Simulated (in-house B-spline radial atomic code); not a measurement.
# Ir⁺: excited configurations

Wanted: excitation energies of Ir⁺ as differences of total energies (ΔSCF).

Program: in-house B-spline radial atomic code version 1. Level of theory: Dirac-Hartree-Fock, average of configuration, Fermi nucleus, basis-set limit. These are calculated values, not measurements, unless marked.

## (1) The system

```
element       : iridium (Z = 77)
charge        : +1
electrons     : 76
configuration : [Xe] 4f14 5d7 6s1
Hamiltonian   : Dirac-Coulomb
nucleus       : Fermi, rms radius 5.403 fm
```

The outer shells:

[Xe] 4f14 5d7 6s1
```
[Xe] core
4f [↑↓][↑↓][↑↓][↑↓][↑↓][↑↓][↑↓]
5d [↑↓][↑↓][↑ ][↑ ][↑ ]
6s [↑ ]
```

The boxes draw the filling by Hund's rule, which heavy ions in jj coupling don't follow; these runs average over all states of the configuration.

Settings of the run:

```ini
Z = 77
electrons = 76.0
configuration = [Xe] 4f14 5d7 6s1
hamiltonian = dirac
method = hf
spin_polarised = False
nucleus = fermi
rms_radius = 5.4032
mass_number = 193
atomic_mass = 192.962923753
speed_of_light = 137.035999084
```

From the earlier run of the reference: total energy -17846.474617 hartree. Levels, eight at most:

```tsv
orbital	occupation	energy (eV)	<r> (bohr)
5s1/2	2	-123.81	0.9932
4f5/2	6	-92.584	0.5268
4f7/2	8	-89.283	0.5341
5p1/2	2	-85.764	1.079
5p3/2	4	-71.588	1.173
5d3/2	2.8	-21.627	1.607
5d5/2	4.2	-20.335	1.669
6s1/2	1	-15.934	2.828
```

## (2) Run with [Kr] 4d9 4f14 5s2 5p6 5d7 6s1 8g1

The settings differ from step 1 so:

```diff
@@ -2,3 +2,3 @@
 electrons = 76.0
-configuration = [Xe] 4f14 5d7 6s1
+configuration = [Kr] 4d9 4f14 5s2 5p6 5d7 6s1 8g1
 hamiltonian = dirac
```

The program writes no log. Results of the run, from its result record (rounded, main fields):

```text
{
  "status": "converged",
  "iterations": 10,
  "energy [hartree]": {"total": -17834.5489256, "kinetic": 20308.2969246, "nuclear": -44674.4636258, "coulomb": 6868.82616097, "exact_exchange": -337.208385388},
  "breit [hartree]": {"gaunt": 22.11689, "retardation": -2.34401, "frequency_dependence": -0.4090809},
  "qed [hartree]": {"self_energy": 16.34205, "uehling": -3.210805, "wichmann_kroll": 0.1352226},
  "recoil [hartree]": 0.03095977,
  "total_with_corrections [hartree]": -17801.887701,
  "orbitals [hartree, bohr; first row names the columns]": [
    ["name", "occ", "eps", "<r>"],
    ["1s1/2", 2.0, -2816.8623, 0.017439],
    ["2s1/2", 2.0, -499.20075, 0.072917],
    ["2p1/2", 2.0, -477.25277, 0.060244],
    ["2p3/2", 4.0, -417.3235, 0.068511],
    ["3s1/2", 2.0, -120.20209, 0.18949],
    ["3p1/2", 2.0, -110.42352, 0.17994],
    ["3p3/2", 4.0, -97.105776, 0.19505],
    ["3d3/2", 4.0, -80.998138, 0.1707],
    ["3d5/2", 6.0, -78.147409, 0.17535],
    ["4s1/2", 2.0, -27.870253, 0.42221],
    ["4p1/2", 2.0, -23.679707, 0.42602],
    ["4p3/2", 4.0, -20.474023, 0.45755],
    ["4d3/2", 3.6, -13.699253, 0.46769],
    ["4d5/2", 5.4, -13.09394, 0.47839],
    ["4f5/2", 6.0, -4.2840545, 0.51584],
    ["4f7/2", 8.0, -4.1599216, 0.52248],
    ["5s1/2", 2.0, -5.1949355, 0.97632],
    ["5p1/2", 2.0, -3.7636814, 1.0545],
    ["5p3/2", 4.0, -3.2120352, 1.1418],
    ["5d3/2", 2.8, -1.2818872, 1.4847],
    ["5d5/2", 4.2, -1.2248971, 1.5329],
    ["6s1/2", 1.0, -0.9193551, 2.5494],
    ["8g7/2", 0.44444, -0.03126081, 42.977],
    ["8g9/2", 0.55556, -0.031261012, 42.977]
  ],
  "sum_r [bohr^k]": {"-1": 580.226, "1": 83.64794, "2": 2131.856},
  "energy_minus_base [hartree]": 11.9256918,
  "energy_minus_base_with_corrections [hartree]": 11.9158388
}
```

It took 11 s on 1 thread, shared host.

energy_minus_base is the energy less that of the reference run.

## (3) Run with [Xe] 4f13 5d7 6s1 8f1

The settings differ from step 2 so:

```diff
@@ -2,3 +2,3 @@
 electrons = 76.0
-configuration = [Kr] 4d9 4f14 5s2 5p6 5d7 6s1 8g1
+configuration = [Xe] 4f13 5d7 6s1 8f1
 hamiltonian = dirac
```

Results of the run:

```text
{
  "status": "converged",
  "iterations": 9,
  "energy [hartree]": {"total": -17843.5880827, "kinetic": 20317.8118521, "nuclear": -44698.7097899, "coulomb": 6875.5123525, "exact_exchange": -338.202497327},
  "breit [hartree]": {"gaunt": 22.14021, "retardation": -2.347714, "frequency_dependence": -0.4090721},
  "qed [hartree]": {"self_energy": 16.34156, "uehling": -3.210627, "wichmann_kroll": 0.1352152},
  "recoil [hartree]": 0.03095127,
  "total_with_corrections [hartree]": -17810.9075595,
  "orbitals [hartree, bohr; first row names the columns]": [
    ["name", "occ", "eps", "<r>"],
    ["1s1/2", 2.0, -2816.5407, 0.017439],
    ["2s1/2", 2.0, -498.93934, 0.072925],
    ["2p1/2", 2.0, -476.97449, 0.060252],
    ["2p3/2", 4.0, -417.05812, 0.068522],
    ["3s1/2", 2.0, -120.1085, 0.18954],
    ["3p1/2", 2.0, -110.3185, 0.18001],
    ["3p3/2", 4.0, -97.01168, 0.19512],
    ["3d3/2", 4.0, -80.883318, 0.17058],
    ["3d5/2", 6.0, -78.037145, 0.17522],
    ["4s1/2", 2.0, -27.857874, 0.42232],
    ["4p1/2", 2.0, -23.683276, 0.42613],
    ["4p3/2", 4.0, -20.47745, 0.45764],
    ["4d3/2", 4.0, -13.622189, 0.46903],
    ["4d5/2", 6.0, -13.015967, 0.47983],
    ["5s1/2", 2.0, -5.1759639, 0.97713],
    ["5p1/2", 2.0, -3.7461191, 1.0555],
    ["5p3/2", 4.0, -3.1961922, 1.1429],
    ["4f5/2", 5.5714, -4.2765163, 0.51602],
    ["4f7/2", 7.4286, -4.152743, 0.52269],
    ["5d3/2", 2.8, -1.269717, 1.4851],
    ["5d5/2", 4.2, -1.2129633, 1.5332],
    ["6s1/2", 1.0, -0.90791371, 2.5517],
    ["8f5/2", 0.42857, -0.041398604, 33.122],
    ["8f7/2", 0.57143, -0.041419297, 33.101]
  ],
  "sum_r [bohr^k]": {"-1": 580.5409, "1": 73.76504, "2": 1287.873},
  "energy_minus_base [hartree]": 2.8865347,
  "energy_minus_base_with_corrections [hartree]": 2.89598028
}
```

Run time: 8.6 s. Hardware: 1 thread, shared host.

## (4) Run with [Kr] 4d9 4f14 5s2 5p6 5d7 6s2

The settings differ from step 3 so:

```diff
@@ -2,3 +2,3 @@
 electrons = 76.0
-configuration = [Xe] 4f13 5d7 6s1 8f1
+configuration = [Kr] 4d9 4f14 5s2 5p6 5d7 6s2
 hamiltonian = dirac
```

Results of the run:

```text
{
  "status": "converged",
  "iterations": 10,
  "energy [hartree]": {"total": -17835.1311181, "kinetic": 20309.0784859, "nuclear": -44699.9329594, "coulomb": 6893.29639864, "exact_exchange": -337.573043158},
  "breit [hartree]": {"gaunt": 22.11743, "retardation": -2.344035, "frequency_dependence": -0.4090562},
  "qed [hartree]": {"self_energy": 16.34309, "uehling": -3.211005, "wichmann_kroll": 0.1352308},
  "recoil [hartree]": 0.03096063,
  "total_with_corrections [hartree]": -17802.4685071,
  "orbitals [hartree, bohr; first row names the columns]": [
    ["name", "occ", "eps", "<r>"],
    ["1s1/2", 2.0, -2816.5372, 0.017439],
    ["2s1/2", 2.0, -498.87863, 0.072917],
    ["2p1/2", 2.0, -476.92975, 0.060244],
    ["2p3/2", 4.0, -417.00061, 0.068511],
    ["3s1/2", 2.0, -119.88044, 0.18949],
    ["3p1/2", 2.0, -110.10104, 0.17994],
    ["3p3/2", 4.0, -96.783204, 0.19505],
    ["3d3/2", 4.0, -80.675399, 0.1707],
    ["3d5/2", 6.0, -77.824613, 0.17535],
    ["4s1/2", 2.0, -27.549275, 0.42219],
    ["4p1/2", 2.0, -23.357232, 0.42603],
    ["4p3/2", 4.0, -20.151578, 0.45757],
    ["4d3/2", 3.6, -13.376397, 0.46773],
    ["4d5/2", 5.4, -12.771023, 0.47843],
    ["4f5/2", 6.0, -3.9614919, 0.51585],
    ["4f7/2", 8.0, -3.8373265, 0.52249],
    ["5s1/2", 2.0, -4.8768616, 0.975],
    ["5p1/2", 2.0, -3.4411512, 1.0555],
    ["5p3/2", 4.0, -2.8896535, 1.1444],
    ["5d3/2", 2.8, -0.96490856, 1.5069],
    ["5d5/2", 4.2, -0.90904409, 1.5598],
    ["6s1/2", 2.0, -0.62469707, 2.6973]
  ],
  "sum_r [bohr^k]": {"-1": 580.5568, "1": 43.702, "2": 55.77874},
  "energy_minus_base [hartree]": 11.3434993,
  "energy_minus_base_with_corrections [hartree]": 11.3350327
}
```

Wall time 2.7 s (1 thread, shared host).

## (5) [Xe] 4f14 5d7 6d1

The settings differ from step 4 so:

```diff
@@ -2,3 +2,3 @@
 electrons = 76.0
-configuration = [Kr] 4d9 4f14 5s2 5p6 5d7 6s2
+configuration = [Xe] 4f14 5d7 6d1
 hamiltonian = dirac
```

Results of the run:

```text
{
  "status": "converged",
  "iterations": 9,
  "energy [hartree]": {"total": -17846.0912158, "kinetic": 20319.1449759, "nuclear": -44752.0362368, "coulomb": 6927.04042388, "exact_exchange": -340.240378739},
  "breit [hartree]": {"gaunt": 22.13038, "retardation": -2.346045, "frequency_dependence": -0.4088551},
  "qed [hartree]": {"self_energy": 16.33812, "uehling": -3.210095, "wichmann_kroll": 0.1351931},
  "recoil [hartree]": 0.03093539,
  "total_with_corrections [hartree]": -17813.4215747,
  "orbitals [hartree, bohr; first row names the columns]": [
    ["name", "occ", "eps", "<r>"],
    ["1s1/2", 2.0, -2815.8278, 0.017439],
    ["2s1/2", 2.0, -498.17602, 0.072922],
    ["2p1/2", 2.0, -476.22256, 0.060248],
    ["2p3/2", 4.0, -416.29871, 0.068518],
    ["3s1/2", 2.0, -119.28181, 0.18954],
    ["3p1/2", 2.0, -109.49776, 0.18],
    ["3p3/2", 4.0, -96.188428, 0.19513],
    ["3d3/2", 4.0, -80.070661, 0.17058],
    ["3d5/2", 6.0, -77.222436, 0.17523],
    ["4s1/2", 2.0, -27.104214, 0.42333],
    ["4p1/2", 2.0, -22.940801, 0.42734],
    ["4p3/2", 4.0, -19.755975, 0.45921],
    ["4d3/2", 4.0, -12.925545, 0.4716],
    ["4d5/2", 6.0, -12.325123, 0.48264],
    ["5s1/2", 2.0, -4.7122288, 0.99425],
    ["5p1/2", 2.0, -3.3196461, 1.0784],
    ["5p3/2", 4.0, -2.799154, 1.1703],
    ["4f5/2", 6.0, -3.5681841, 0.52681],
    ["4f7/2", 8.0, -3.4468926, 0.53412],
    ["5d3/2", 2.8, -0.958818, 1.5759],
    ["5d5/2", 4.2, -0.91034258, 1.6311],
    ["6d3/2", 0.4, -0.19504262, 6.4375],
    ["6d5/2", 0.6, -0.1930209, 6.5315]
  ],
  "sum_r [bohr^k]": {"-1": 581.2335, "1": 46.16645, "2": 89.1805},
  "energy_minus_base [hartree]": 0.38340158,
  "energy_minus_base_with_corrections [hartree]": 0.381965113
}
```

Wall time 2.6 s (1 thread, shared host).

## (6) Run with [Xe] 4f14 5d6 6s1 10s1

The settings differ from step 5 so:

```diff
@@ -2,3 +2,3 @@
 electrons = 76.0
-configuration = [Xe] 4f14 5d7 6d1
+configuration = [Xe] 4f14 5d6 6s1 10s1
 hamiltonian = dirac
```

Results of the run:

```text
{
  "status": "converged",
  "iterations": 10,
  "energy [hartree]": {"total": -17845.8218775, "kinetic": 20319.215674, "nuclear": -44732.1916935, "coulomb": 6906.87417838, "exact_exchange": -339.720036386},
  "breit [hartree]": {"gaunt": 22.13138, "retardation": -2.346117, "frequency_dependence": -0.4088643},
  "qed [hartree]": {"self_energy": 16.33976, "uehling": -3.210396, "wichmann_kroll": 0.1352054},
  "recoil [hartree]": 0.0309371,
  "total_with_corrections [hartree]": -17813.1499765,
  "orbitals [hartree, bohr; first row names the columns]": [
    ["name", "occ", "eps", "<r>"],
    ["1s1/2", 2.0, -2816.0949, 0.017439],
    ["2s1/2", 2.0, -498.44924, 0.072922],
    ["2p1/2", 2.0, -476.49431, 0.060248],
    ["2p3/2", 4.0, -416.57088, 0.068518],
    ["3s1/2", 2.0, -119.55381, 0.18954],
    ["3p1/2", 2.0, -109.76875, 0.18],
    ["3p3/2", 4.0, -96.459218, 0.19512],
    ["3d3/2", 4.0, -80.34103, 0.17058],
    ["3d5/2", 6.0, -77.492847, 0.17523],
    ["4s1/2", 2.0, -27.376207, 0.4233],
    ["4p1/2", 2.0, -23.210387, 0.42735],
    ["4p3/2", 4.0, -20.026002, 0.45923],
    ["4d3/2", 4.0, -13.193643, 0.47166],
    ["4d5/2", 6.0, -12.593517, 0.4827],
    ["5s1/2", 2.0, -4.9757955, 0.98969],
    ["5p1/2", 2.0, -3.5646018, 1.0725],
    ["5p3/2", 4.0, -3.0384914, 1.163],
    ["4f5/2", 6.0, -3.8369015, 0.52633],
    ["4f7/2", 8.0, -3.7157508, 0.53361],
    ["5d3/2", 2.4, -1.1912144, 1.5363],
    ["5d5/2", 3.6, -1.1410425, 1.5858],
    ["6s1/2", 1.0, -0.88475954, 2.6041],
    ["10s1/2", 1.0, -0.057686934, 26.45]
  ],
  "sum_r [bohr^k]": {"-1": 580.9757, "1": 66.80346, "2": 824.9765},
  "energy_minus_base [hartree]": 0.652739841,
  "energy_minus_base_with_corrections [hartree]": 0.653563308
}
```

It took 5.7 s on 1 thread, shared host.

Radial density 4πr²n(r) and radial functions P(r) = rR(r):

```tsv
r (bohr)	4πr²n	5d5/2	6s1/2	10s1/2
0.00300	42.69	0.0001	0.0536	0.0049
0.00518	75.43	0.0005	0.0677	0.0062
0.00892	105.5	0.0021	0.0692	0.0064
0.0154	106.7	0.0088	0.0372	0.0034
0.0265	99.59	0.0333	-0.0414	-0.0038
0.0456	137.2	0.1032	-0.1103	-0.0101
0.0786	119.8	0.2274	-0.0177	-0.0016
0.135	129.1	0.2436	0.1573	0.0145
0.233	80.85	-0.1302	-0.0651	-0.0061
0.402	84.16	-0.3966	-0.1690	-0.0152
0.692	31.58	0.2494	0.3350	0.0308
1.19	14.13	0.8682	-0.0163	-0.0069
2.05	3.220	0.6031	-0.7031	-0.0518
3.54	0.3207	0.1432	-0.4463	0.0782
6.10	0.005048	0.0070	-0.0507	0.0471
10.5	0.01245	0.0000	-0.0040	-0.1115
18.1	0.01984	0.0000	0.0043	0.1408
31.2	0.06046	0.0000	-0.0075	-0.2458
53.7	7.176e-05	0.0000	-0.0003	-0.0085
92.6	4.344e-13	0.0000	0.0000	0.0000
```


## (7) [Kr] 4d9 4f14 5s2 5p6 5d7 6s1 6d1

The settings differ from step 6 so:

```diff
@@ -2,3 +2,3 @@
 electrons = 76.0
-configuration = [Xe] 4f14 5d6 6s1 10s1
+configuration = [Kr] 4d9 4f14 5s2 5p6 5d7 6s1 6d1
 hamiltonian = dirac
```

Results of the run:

```text
{
  "status": "converged",
  "iterations": 9,
  "energy [hartree]": {"total": -17834.7180433, "kinetic": 20308.4597931, "nuclear": -44686.132577, "coulomb": 6880.17229265, "exact_exchange": -337.217552004},
  "breit [hartree]": {"gaunt": 22.11689, "retardation": -2.344012, "frequency_dependence": -0.4090804},
  "qed [hartree]": {"self_energy": 16.34202, "uehling": -3.210799, "wichmann_kroll": 0.1352224},
  "recoil [hartree]": 0.03096019,
  "total_with_corrections [hartree]": -17802.0568458,
  "orbitals [hartree, bohr; first row names the columns]": [
    ["name", "occ", "eps", "<r>"],
    ["1s1/2", 2.0, -2816.7106, 0.017439],
    ["2s1/2", 2.0, -499.04892, 0.072917],
    ["2p1/2", 2.0, -477.10096, 0.060244],
    ["2p3/2", 4.0, -417.17169, 0.068511],
    ["3s1/2", 2.0, -120.05043, 0.18949],
    ["3p1/2", 2.0, -110.27187, 0.17994],
    ["3p3/2", 4.0, -96.954143, 0.19505],
    ["3d3/2", 4.0, -80.846492, 0.1707],
    ["3d5/2", 6.0, -77.995767, 0.17535],
    ["4s1/2", 2.0, -27.718728, 0.42221],
    ["4p1/2", 2.0, -23.528229, 0.42602],
    ["4p3/2", 4.0, -20.32255, 0.45755],
    ["4d3/2", 3.6, -13.547836, 0.46769],
    ["4d5/2", 5.4, -12.942526, 0.47839],
    ["4f5/2", 6.0, -4.1326403, 0.51586],
    ["4f7/2", 8.0, -4.0085091, 0.5225],
    ["5s1/2", 2.0, -5.0441062, 0.97642],
    ["5p1/2", 2.0, -3.6132281, 1.0546],
    ["5p3/2", 4.0, -3.0617638, 1.1419],
    ["5d3/2", 2.8, -1.1324953, 1.4851],
    ["5d5/2", 4.2, -1.0756251, 1.5334],
    ["6s1/2", 1.0, -0.7731233, 2.5693],
    ["6d3/2", 0.4, -0.20177631, 6.1441],
    ["6d5/2", 0.6, -0.19963548, 6.2375]
  ],
  "sum_r [bohr^k]": {"-1": 580.3776, "1": 46.89602, "2": 88.97003},
  "energy_minus_base [hartree]": 11.7565741,
  "energy_minus_base_with_corrections [hartree]": 11.746694
}
```

Wall time 2.9 s (1 thread, shared host).

## (8) All configurations in order

| net move | configuration | energy above the reference (eV) | with Breit, QED, recoil (eV) | largest <r> (bohr) |
| --- | --- | --- | --- | --- |
| 6s → 6d | [Xe] 4f14 5d7 6d1 | 10.433 | 10.394 | 6.53 |
| 5d → 10s | [Xe] 4f14 5d6 6s1 10s1 | 17.762 | 17.784 | 26.5 |
| 4f → 8f | [Xe] 4f13 5d7 6s1 8f1 | 78.547 | 78.804 | 33.1 |
| 4d → 6s | [Kr] 4d9 4f14 5s2 5p6 5d7 6s2 | 308.67 | 308.44 | 2.70 |
| 4d → 6d | [Kr] 4d9 4f14 5s2 5p6 5d7 6s1 6d1 | 319.91 | 319.64 | 6.24 |
| 4d → 8g | [Kr] 4d9 4f14 5s2 5p6 5d7 6s1 8g1 | 324.51 | 324.25 | 43.0 |

Quantum defects of the promoted electron, δ = n − ζ/√(−2ε) with ζ = 2 and ε its orbital energy in hartree:

| promotion | δ |
| --- | --- |
| 5d → 10s | 4.112 |
| 4f → 8f | 1.050 |
| 4d → 8g | 0.001 |

The lowest of them is 6s → 6d at 10.433 eV and the highest 4d → 8g at 324.51 eV. Koopmans' estimate of the ionisation threshold is 15.934 eV; 5 configurations exceed it by over 2 % and could autoionise. Of those tabulated, the defect is largest for 10s (4.11) and least for 8g (0.00): low angular momentum penetrates the core, high angular momentum stays outside it. Two partly filled shells share a symmetry and can mix in the average, which may lower the energy, for: 6s → 6d; 5d → 10s; 4f → 8f; 4d → 6s; 4d → 6d; 4d → 8g. These are averages over configurations, without correlation, not spectroscopic levels.
